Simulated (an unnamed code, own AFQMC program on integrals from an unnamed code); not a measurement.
# SiGeO (singlet): AFQMC on the coupled-cluster ladder, cc-pVDZ

How near does AFQMC come to the top of the ladder for SiGeO (singlet)?

Computed with the unnamed code, Gaussian basis, and an in-house AFQMC program on its integrals; all values are calculated. Level: cc-pVDZ, frozen cores.

The runs, in order: PBE (unrestricted); r2SCAN (unrestricted); PBE0 (unrestricted); B3LYP (unrestricted); wB97M-V (unrestricted); B2PLYP (unrestricted); CCSD(T) on RHF; CCSDT(Q) on RHF; CCSD(T) on RHF; CCSD(T) on RHF; PBE (unrestricted); r2SCAN (unrestricted); PBE0 (unrestricted); B3LYP (unrestricted); wB97M-V (unrestricted); B2PLYP (unrestricted); Phaseless AFQMC, CISD trial on RHF; Free-projection AFQMC, CISD trial on RHF; UHF; CCSD(T) on UHF; CCSDT(Q) on UHF; Phaseless AFQMC, single-determinant trial on UHF.

3 further runs of the same task are left out: 3 that didn't finish.

## Step 1: The geometry

The geometry is a PBE0/def2-TZVP stationary point (not a proven minimum). No spin-orbit coupling is included. The filled d shell of Ge may be among the frozen orbitals whatever the setting's name suggests; the logs give the count.

3 atoms, charge 0, spin multiplicity 1.

Atoms are counted from 1 here; the program's logs count them from 0.

Bond lengths: Ge1–Si2 2.341 Å, Si2–O3 1.517 Å. Angles: Ge1–Si2–O3 180.0°.

## Step 2: PBE (unrestricted)

The input, in.yaml:

```yaml
crystal:
  periodic: [false, false, false]
  atoms:
    - {symbol: Ge, position_ang: [0.000000, 0.000000, 2.066200]}
    - {symbol: Si, position_ang: [0.000000, 0.000000, -0.274500]}
    - {symbol: O, position_ang: [0.000000, 0.000000, -1.791700]}
basis:
  gaussian: {orbitals: cc-pVDZ}
magnetization: {spin_polarized: true, initial_magnetization: 0}
hamiltonian: {xc: {name: PBE}}
output: {orbitals: {seedname: orbitals}}
```

Launch:

```sh
$ dft run in.yaml --threads 1 --pin off --events-out ev --progress --plain --max-ram 1843MiB
```

Output:

```text
Functional definition: PBE
  name "PBE"
  cite "Perdew, Burke & Ernzerhof, Phys. Rev. Lett. 77, 3865 (1996) doi:10.1103/PhysRevLett.77.3865"
  parent pbe
  parameter kappa = 0.804
  parameter beta = 0.06672455060314922
  exchange = pbe_x(kappa = kappa, mu = beta*pi^2/3)
  correlation = pbe_c(beta = beta)
748 factors; their error is unknown
mean field evaluation 1: about -66415.6878 eV, gradient 4.8e1 eV
mean field evaluation 2: about -66180.4797 eV, gradient 1.4e2 eV
mean field evaluation 4: about -66374.3852 eV, gradient 7.7e1 eV
mean field evaluation 8: about -66425.3496 eV, gradient 3.5e0 eV
mean field evaluation 16: about -66425.4107 eV, gradient 4.6e-2 eV
mean field evaluation 32: about -66373.8223 eV, gradient 7.7e1 eV
mean field evaluation 64: about -66417.5174 eV, gradient 2.6e1 eV
mean field evaluation 96: about -66426.0583 eV, gradient 1.7e-5 eV
mean field evaluation 128: about -66423.2408 eV, gradient 1.8e0 eV
mean field -66426.05828279 eV, -2441.1126166930 hartree, gradient 4.3e-5 eV, S^2 1.003793; 9 other end points of the search recorded, 0 dependent functions left out
reference -66426.05831034 eV, -2441.1126177054 hartree; 27, 27 occupied and 32, 32 virtual orbitals, 748 factors
Total energy: -66426.05831034 eV, -2441.1126177054 hartree
```

Run time: 10 s. Hardware: 1 thread of Intel Xeon Platinum 8375C at 2.90GHz (Ice Lake), shared host.

From the report: ⟨S²⟩ of the determinant 1.004 (pure singlet: 0.00). The determinant is far from a pure spin state, so its energy mixes those of several spin states (harmless only where they are near-degenerate, as at dissociation).

## Step 3: r2SCAN (unrestricted)

Edit in.yaml of step 2 so:

```diff
@@ -9,3 +9,2 @@
 magnetization: {spin_polarized: true, initial_magnetization: 0}
-hamiltonian: {xc: {name: PBE}}
-output: {orbitals: {seedname: orbitals}}
+hamiltonian: {xc: {name: r2SCAN}}
```

The command is unchanged.

Output, cut to the lines that bear on the results:

```text
Functional definition: r2SCAN
  name "r2SCAN"
  cite "Furness, Kaplan, Ning, Perdew & Sun, J. Phys. Chem. Lett. 11, 8208 (2020) doi:10.1021/acs.jpclett.0c02405"
  cite "Furness, Kaplan, Ning, Perdew & Sun, J. Phys. Chem. Lett. 11, 9248 (2020) doi:10.1021/acs.jpclett.0c03077"
  parent r2scan
[...]
748 factors; their error is unknown
[...]
mean field -66438.52584510 eV, -2441.5707911570 hartree, gradient 8.1e-5 eV, S^2 1.008393; 9 other end points of the search recorded, 0 dependent functions left out
reference -66438.52585446 eV, -2441.5707915012 hartree; 27, 27 occupied and 32, 32 virtual orbitals, 748 factors
Total energy: -66438.52585446 eV, -2441.5707915012 hartree
```

Run time: 20 s. Hardware: 1 thread of Intel Xeon Platinum 8375C at 2.90GHz (Ice Lake), shared host.

From the report: ⟨S²⟩ of the determinant 1.008 (pure singlet: 0.00). The determinant is far from a pure spin state, so its energy mixes those of several spin states (harmless only where they are near-degenerate, as at dissociation).

## Step 4: PBE0 (unrestricted)

Edit in.yaml of step 3 so:

```diff
@@ -9,2 +9,3 @@
 magnetization: {spin_polarized: true, initial_magnetization: 0}
-hamiltonian: {xc: {name: r2SCAN}}
+hamiltonian: {xc: {name: PBE0}}
+output: {orbitals: {seedname: orbitals}}
```

Same command.

Output, cut to the lines that bear on the results:

```text
Functional definition: PBE0
  name "PBE0"
  cite "Adamo & Barone, J. Chem. Phys. 110, 6158 (1999) doi:10.1063/1.478522"
  cite "Perdew, Burke & Ernzerhof, Phys. Rev. Lett. 77, 3865 (1996) doi:10.1103/PhysRevLett.77.3865"
  parent pbe
[...]
643 factors; integrals over basis functions are off by at most 6.4e-4 eV
[...]
mean field -66427.77107411 eV, -2441.1755606132 hartree, gradient 6.5e-5 eV, S^2 1.006246; 5 other end points of the search recorded, 0 dependent functions left out
reference -66427.77109493 eV, -2441.1755613784 hartree; 27, 27 occupied and 32, 32 virtual orbitals, 643 factors
Total energy: -66427.77109493 eV, -2441.1755613784 hartree
```

It took 9 s on 1 thread of Intel Xeon Platinum 8375C at 2.90GHz (Ice Lake), shared host.

From the report: ⟨S²⟩ of the determinant 1.006 (pure singlet: 0.00). The determinant is far from a pure spin state, so its energy mixes those of several spin states (harmless only where they are near-degenerate, as at dissociation).

## Step 5: B3LYP (unrestricted)

Edit in.yaml of step 4 so:

```diff
@@ -9,3 +9,2 @@
 magnetization: {spin_polarized: true, initial_magnetization: 0}
-hamiltonian: {xc: {name: PBE0}}
-output: {orbitals: {seedname: orbitals}}
+hamiltonian: {xc: {name: B3LYP}}
```

Same command.

Output, cut to the lines that bear on the results:

```text
Functional definition: B3LYP
  name "B3LYP"
  cite "Stephens, Devlin, Chabalowski & Frisch, J. Phys. Chem. 98, 11623 (1994) doi:10.1021/j100096a001"
  cite "Becke, Phys. Rev. A 38, 3098 (1988) doi:10.1103/PhysRevA.38.3098"
  cite "Lee, Yang & Parr, Phys. Rev. B 37, 785 (1988) doi:10.1103/PhysRevB.37.785"
  cite "Vosko, Wilk & Nusair, Can. J. Phys. 58, 1200 (1980) doi:10.1139/p80-159"
[...]
643 factors; integrals over basis functions are off by at most 6.4e-4 eV
[...]
mean field -66442.16612126 eV, -2441.7045688386 hartree, gradient 6.1e-5 eV, S^2 1.004378; 5 other end points of the search recorded, 0 dependent functions left out
reference -66442.16631085 eV, -2441.7045758059 hartree; 27, 27 occupied and 32, 32 virtual orbitals, 643 factors
Total energy: -66442.16631085 eV, -2441.7045758059 hartree
```

Run time: 8 s. Hardware: 1 thread of Intel Xeon Platinum 8375C at 2.90GHz (Ice Lake), shared host.

From the report: ⟨S²⟩ of the determinant 1.004 (pure singlet: 0.00). The determinant is far from a pure spin state, so its energy mixes those of several spin states (harmless only where they are near-degenerate, as at dissociation).

## Step 6: wB97M-V (unrestricted)

Edit in.yaml of step 5 so:

```diff
@@ -9,2 +9,3 @@
 magnetization: {spin_polarized: true, initial_magnetization: 0}
-hamiltonian: {xc: {name: B3LYP}}
+hamiltonian: {xc: {name: wB97M-V}}
+output: {orbitals: {seedname: orbitals}}
```

Launched as before.

Output, cut to the lines that bear on the results:

```text
Functional definition: wB97M-V
  name "wB97M-V"
  cite "Mardirossian & Head-Gordon, J. Chem. Phys. 144, 214110 (2016) doi:10.1063/1.4952647"
  cite "Becke, J. Chem. Phys. 107, 8554 (1997) doi:10.1063/1.475007"
  cite "Vydrov & Van Voorhis, J. Chem. Phys. 133, 244103 (2010) doi:10.1063/1.3521275"
  # Of w^i u^j: cxij and so on, Table III.
[...]
  gx(w, u) = 1 - cx + cx01*u + cx10*w
  gss(w, u) = css00 + css04*u^4 + css10*w + css20*w^2 + css43*w^4*u^3
  gos(w, u) = cos00 + cos10*w + (cos20 + cos21*u)*w^2 + (cos60 + cos61*u)*w^6
[...]
      + integral(e_c_pw_mod_opposite_spin*gos(b97_w_opposite, b97_u_opposite)) + vv10(b, c)
643 factors; integrals over basis functions are off by at most 6.4e-4 eV
168 factors; integrals over basis functions are off by at most 8.9e-6 eV
[...]
mean field -66436.37158582 eV, -2441.4916235888 hartree, gradient 3.2e-5 eV, S^2 1.005742; 5 other end points of the search recorded, 0 dependent functions left out
reference -66436.37161684 eV, -2441.4916247287 hartree; 27, 27 occupied and 32, 32 virtual orbitals, 643 factors
Total energy: -66436.37161684 eV, -2441.4916247287 hartree
```

Wall time 23 s (1 thread of Intel Xeon Platinum 8375C at 2.90GHz (Ice Lake), shared host); peak memory 0.28 GiB.

From the report: ⟨S²⟩ of the determinant 1.006 (pure singlet: 0.00). The determinant is far from a pure spin state, so its energy mixes those of several spin states (harmless only where they are near-degenerate, as at dissociation).

## Step 7: B2PLYP (unrestricted)

Edit in.yaml of step 6 so:

```diff
@@ -9,3 +9,3 @@
 magnetization: {spin_polarized: true, initial_magnetization: 0}
-hamiltonian: {xc: {name: wB97M-V}}
-output: {orbitals: {seedname: orbitals}}
+hamiltonian: {xc: {name: B2PLYP}}
+correlation: {electrons: outside_noble_gas}
```

The command is unchanged.

Output, cut to the lines that bear on the results:

```text
Functional definition: B2PLYP
  name "B2PLYP"
  cite "Grimme, J. Chem. Phys. 124, 034108 (2006) doi:10.1063/1.2148954"
  cite "Becke, Phys. Rev. A 38, 3098 (1988) doi:10.1103/PhysRevA.38.3098"
  cite "Lee, Yang & Parr, Phys. Rev. B 37, 785 (1988) doi:10.1103/PhysRevB.37.785"
[...]
643 factors; integrals over basis functions are off by at most 6.4e-4 eV
[...]
mean field -66420.96286534 eV, -2440.9253635556 hartree, gradient 2.5e-6 eV, S^2 1.009265; 8 other end points of the search recorded, 0 dependent functions left out
20 core orbitals not correlated: weight in the atoms' cores, before any rotation towards them, 1.000 or more for the frozen orbitals, at most 0.000 for the correlated occupied ones
reference -66420.96298618 eV, -2440.9253679963 hartree; 7, 7 occupied and 32, 32 virtual orbitals, 643 factors
second order -11.77752757 eV of doubles, -0.00000000 eV of singles
Total energy: -66424.14291862 eV, -2441.0422283582 hartree
```

Wall time 12 s (1 thread of Intel Xeon Platinum 8375C at 2.90GHz (Ice Lake), shared host).

From the report: ⟨S²⟩ of the determinant 1.009 (pure singlet: 0.00). The determinant is far from a pure spin state, so its energy mixes those of several spin states (harmless only where they are near-degenerate, as at dissociation).

## Step 8: CCSD(T) on RHF

Edit in.yaml of step 7 so:

```diff
@@ -8,4 +8,3 @@
   gaussian: {orbitals: cc-pVDZ}
-magnetization: {spin_polarized: true, initial_magnetization: 0}
-hamiltonian: {xc: {name: B2PLYP}}
-correlation: {electrons: outside_noble_gas}
+magnetization: {spin_polarized: false}
+correlation: {method: ccsd_t, electrons: outside_noble_gas, hamiltonian_folder: ham}
```

Launched as before.

Output, cut to the lines that bear on the results:

```text
Functional definition: HF
  name "HF"
  cite "Fock, Z. Phys. 61, 126 (1930) doi:10.1007/BF01340294"
  parent pbe
[...]
643 factors; integrals over basis functions are off by at most 6.4e-4 eV
[...]
mean field -66369.80024374 eV, -2439.0451718912 hartree, gradient 1.6e-6 eV, S^2 0.000000; 2 other end points of the search recorded, 0 dependent functions left out; unrestricted orbitals would lower it
20 core orbitals not correlated: weight in the atoms' cores, before any rotation towards them, 1.000 or more for the frozen orbitals, at most 0.000 for the correlated occupied ones
reference -66369.80024374 eV, -2439.0451718912 hartree; 7, 7 occupied and 32, 32 virtual orbitals, 643 factors
second order -9.35286698 eV of doubles, -0.00000000 eV of singles
cycle   1  -9.20933445 eV  change    1.4e-1 eV  update   1.6e-1
[...]
cycle  16  -9.85776448 eV  change   -2.9e-7 eV  update   3.3e-6
perturbative correction -0.48166463 eV, -0.0177008487 hartree
Total energy: -66380.13967285 eV, -2439.4251389027 hartree
```

It took 2.3 s on 1 thread of Intel Xeon Platinum 8375C at 2.90GHz (Ice Lake), shared host.

From the report: correlation -10.3394 eV; T1 0.031; largest double amplitude 0.13.

This run also writes the integrals to the folder ham.

## Step 9: CCSDT(Q) on RHF

Edit in.yaml of step 8 so:

```diff
@@ -9,2 +9,2 @@
 magnetization: {spin_polarized: false}
-correlation: {method: ccsd_t, electrons: outside_noble_gas, hamiltonian_folder: ham}
+correlation: {method: ccsdt_q, electrons: outside_noble_gas}
```

Launched as before.

Output, cut to the lines that bear on the results:

```text
Functional definition: HF
  name "HF"
  cite "Fock, Z. Phys. 61, 126 (1930) doi:10.1007/BF01340294"
  parent pbe
[...]
1090 factors; integrals over basis functions are off by at most 1.8e-7 eV
[...]
mean field -66369.80036356 eV, -2439.0451762945 hartree, gradient 1.7e-6 eV, S^2 0.000000; 2 other end points of the search recorded, 0 dependent functions left out; unrestricted orbitals would lower it
20 core orbitals not correlated: weight in the atoms' cores, before any rotation towards them, 1.000 or more for the frozen orbitals, at most 0.000 for the correlated occupied ones
reference -66369.80036356 eV, -2439.0451762945 hartree; 7, 7 occupied and 32, 32 virtual orbitals, 1090 factors
second order -9.35290093 eV of doubles, -0.00000000 eV of singles
cycle   1  -9.20934811 eV  change    1.4e-1 eV  update   1.8e-1
[...]
cycle  32  -10.43440336 eV  change   -1.8e-7 eV  update   6.9e-7
perturbative correction -0.13487358 eV, -0.0049565125 hartree
WARN: these amplitudes may be one of several solutions (largest doubles amplitude 0.52, level shift 0.00 eV)
Total energy: -66380.36964049 eV, -2439.4335900576 hartree
```

Wall time 16 s (1 thread of Intel Xeon Platinum 8375C at 2.90GHz (Ice Lake), shared host); peak memory 0.29 GiB.

From the report: correlation -10.5693 eV; T1 0.032; largest double amplitude 0.52. The report flags that the cluster equations may have other roots.

## Step 10: CCSD(T) on RHF

Edit in.yaml of step 9 so:

```diff
@@ -7,4 +7,4 @@
 basis:
-  gaussian: {orbitals: cc-pVDZ}
+  gaussian: {orbitals: def2-TZVPP}
 magnetization: {spin_polarized: false}
-correlation: {method: ccsdt_q, electrons: outside_noble_gas}
+correlation: {method: ccsd_t, electrons: outside_noble_gas}
```

The command is unchanged.

Output, cut to the lines that bear on the results:

```text
Functional definition: HF
  name "HF"
  cite "Fock, Z. Phys. 61, 126 (1930) doi:10.1007/BF01340294"
  parent pbe
[...]
778 factors; integrals over basis functions are off by at most 1.4e-3 eV
[...]
mean field -66372.05481186 eV, -2439.1280257411 hartree, gradient 2.4e-6 eV, S^2 0.000000; 2 other end points of the search recorded, 0 dependent functions left out; unrestricted orbitals would lower it
20 core orbitals not correlated: weight in the atoms' cores, before any rotation towards them, 1.000 or more for the frozen orbitals, at most 0.000 for the correlated occupied ones
reference -66372.05481186 eV, -2439.1280257411 hartree; 7, 7 occupied and 94, 94 virtual orbitals, 778 factors
second order -11.50656403 eV of doubles, -0.00000000 eV of singles
cycle   1  -11.26687153 eV  change    2.4e-1 eV  update   1.5e-1
[...]
cycle  16  -11.90111369 eV  change   -7.0e-7 eV  update   3.6e-6
perturbative correction -0.69507009 eV, -0.0255433545 hartree
Total energy: -66384.65099564 eV, -2439.5909269570 hartree
```

Wall time 7.5 s (1 thread of Intel Xeon Platinum 8375C at 2.90GHz (Ice Lake), shared host); peak memory 0.36 GiB.

From the report: correlation -12.5962 eV; T1 0.027; largest double amplitude 0.12.

## Step 11: CCSD(T) on RHF

Edit in.yaml of step 10 so:

```diff
@@ -7,3 +7,3 @@
 basis:
-  gaussian: {orbitals: def2-TZVPP}
+  gaussian: {orbitals: "def2-QZVPP.json"}
 magnetization: {spin_polarized: false}
```

Launched as before.

Output, cut to the lines that bear on the results:

```text
Functional definition: HF
  name "HF"
  cite "Fock, Z. Phys. 61, 126 (1930) doi:10.1007/BF01340294"
  parent pbe
[...]
1395 factors; integrals over basis functions are off by at most 7.6e-4 eV
[...]
mean field -66373.53285213 eV, -2439.1823427193 hartree, gradient 9.3e-6 eV, S^2 0.000000; 2 other end points of the search recorded, 0 dependent functions left out; unrestricted orbitals would lower it
20 core orbitals not correlated: weight in the atoms' cores, before any rotation towards them, 1.000 or more for the frozen orbitals, at most 0.000 for the correlated occupied ones
reference -66373.53285213 eV, -2439.1823427193 hartree; 7, 7 occupied and 189, 189 virtual orbitals, 1395 factors
second order -12.38563279 eV of doubles, -0.00000000 eV of singles
cycle   1  -11.98567681 eV  change    4.0e-1 eV  update   1.5e-1
[...]
cycle  16  -12.62072733 eV  change   -1.2e-6 eV  update   3.7e-6
perturbative correction -0.76654124 eV, -0.0281698711 hartree
Total energy: -66386.92012070 eV, -2439.6743157651 hartree
```

Wall time 34 s (1 thread of Intel Xeon Platinum 8375C at 2.90GHz (Ice Lake), shared host); peak memory 1.4 GiB.

From the report: correlation -13.3873 eV; T1 0.026; largest double amplitude 0.12.

## Step 12: PBE (unrestricted)

The input, in.yaml:

```yaml
crystal:
  periodic: [false, false, false]
  atoms:
    - {symbol: Ge, position_ang: [0.000000, 0.000000, 2.066200]}
    - {symbol: Si, position_ang: [0.000000, 0.000000, -0.274500]}
    - {symbol: O, position_ang: [0.000000, 0.000000, -1.791700]}
basis:
  gaussian: {orbitals: def2-TZVP}
magnetization: {spin_polarized: true, initial_magnetization: 0}
hamiltonian: {xc: {name: PBE}}
output: {orbitals: {seedname: orbitals}}
```

Same command.

Output, cut to the lines that bear on the results:

```text
Functional definition: PBE
  name "PBE"
  cite "Perdew, Burke & Ernzerhof, Phys. Rev. Lett. 77, 3865 (1996) doi:10.1103/PhysRevLett.77.3865"
  parent pbe
[...]
761 factors; their error is unknown
[...]
mean field -66428.25316171 eV, -2441.1932770055 hartree, gradient 1.2e-5 eV, S^2 1.005450; 9 other end points of the search recorded, 0 dependent functions left out
reference -66428.25319105 eV, -2441.1932780838 hartree; 27, 27 occupied and 89, 89 virtual orbitals, 761 factors
Total energy: -66428.25319105 eV, -2441.1932780838 hartree
```

Wall time 18 s (1 thread of Intel Xeon Platinum 8375C at 2.90GHz (Ice Lake), shared host).

From the report: ⟨S²⟩ of the determinant 1.005 (pure singlet: 0.00). The determinant is far from a pure spin state, so its energy mixes those of several spin states (harmless only where they are near-degenerate, as at dissociation).

## Step 13: r2SCAN (unrestricted)

Edit in.yaml of step 12 so:

```diff
@@ -9,3 +9,2 @@
 magnetization: {spin_polarized: true, initial_magnetization: 0}
-hamiltonian: {xc: {name: PBE}}
-output: {orbitals: {seedname: orbitals}}
+hamiltonian: {xc: {name: r2SCAN}}
```

The command is unchanged.

Output, cut to the lines that bear on the results:

```text
Functional definition: r2SCAN
  name "r2SCAN"
  cite "Furness, Kaplan, Ning, Perdew & Sun, J. Phys. Chem. Lett. 11, 8208 (2020) doi:10.1021/acs.jpclett.0c02405"
  cite "Furness, Kaplan, Ning, Perdew & Sun, J. Phys. Chem. Lett. 11, 9248 (2020) doi:10.1021/acs.jpclett.0c03077"
  parent r2scan
[...]
761 factors; their error is unknown
[...]
mean field -66440.75176513 eV, -2441.6525922094 hartree, gradient 1.3e-5 eV, S^2 1.012461; 9 other end points of the search recorded, 0 dependent functions left out
reference -66440.75177587 eV, -2441.6525926040 hartree; 27, 27 occupied and 89, 89 virtual orbitals, 761 factors
Total energy: -66440.75177587 eV, -2441.6525926040 hartree
```

Run time: 36 s. Hardware: 1 thread of Intel Xeon Platinum 8375C at 2.90GHz (Ice Lake), shared host; peak memory 0.27 GiB.

From the report: ⟨S²⟩ of the determinant 1.012 (pure singlet: 0.00). The determinant is far from a pure spin state, so its energy mixes those of several spin states (harmless only where they are near-degenerate, as at dissociation).

## Step 14: PBE0 (unrestricted)

Edit in.yaml of step 13 so:

```diff
@@ -9,2 +9,3 @@
 magnetization: {spin_polarized: true, initial_magnetization: 0}
-hamiltonian: {xc: {name: r2SCAN}}
+hamiltonian: {xc: {name: PBE0}}
+output: {orbitals: {seedname: orbitals}}
```

Same command.

Output, cut to the lines that bear on the results:

```text
Functional definition: PBE0
  name "PBE0"
  cite "Adamo & Barone, J. Chem. Phys. 110, 6158 (1999) doi:10.1063/1.478522"
  cite "Perdew, Burke & Ernzerhof, Phys. Rev. Lett. 77, 3865 (1996) doi:10.1103/PhysRevLett.77.3865"
  parent pbe
[...]
820 factors; their error is unknown
[...]
mean field -66429.91882539 eV, -2441.2544890167 hartree, gradient 1.9e-5 eV, S^2 1.008185; 5 other end points of the search recorded, 0 dependent functions left out
reference -66429.91884753 eV, -2441.2544898305 hartree; 27, 27 occupied and 89, 89 virtual orbitals, 820 factors
Total energy: -66429.91884753 eV, -2441.2544898305 hartree
```

It took 17 s on 1 thread of Intel Xeon Platinum 8375C at 2.90GHz (Ice Lake), shared host; peak memory 0.31 GiB.

From the report: ⟨S²⟩ of the determinant 1.008 (pure singlet: 0.00). The determinant is far from a pure spin state, so its energy mixes those of several spin states (harmless only where they are near-degenerate, as at dissociation).

[end of part 1 of 2]
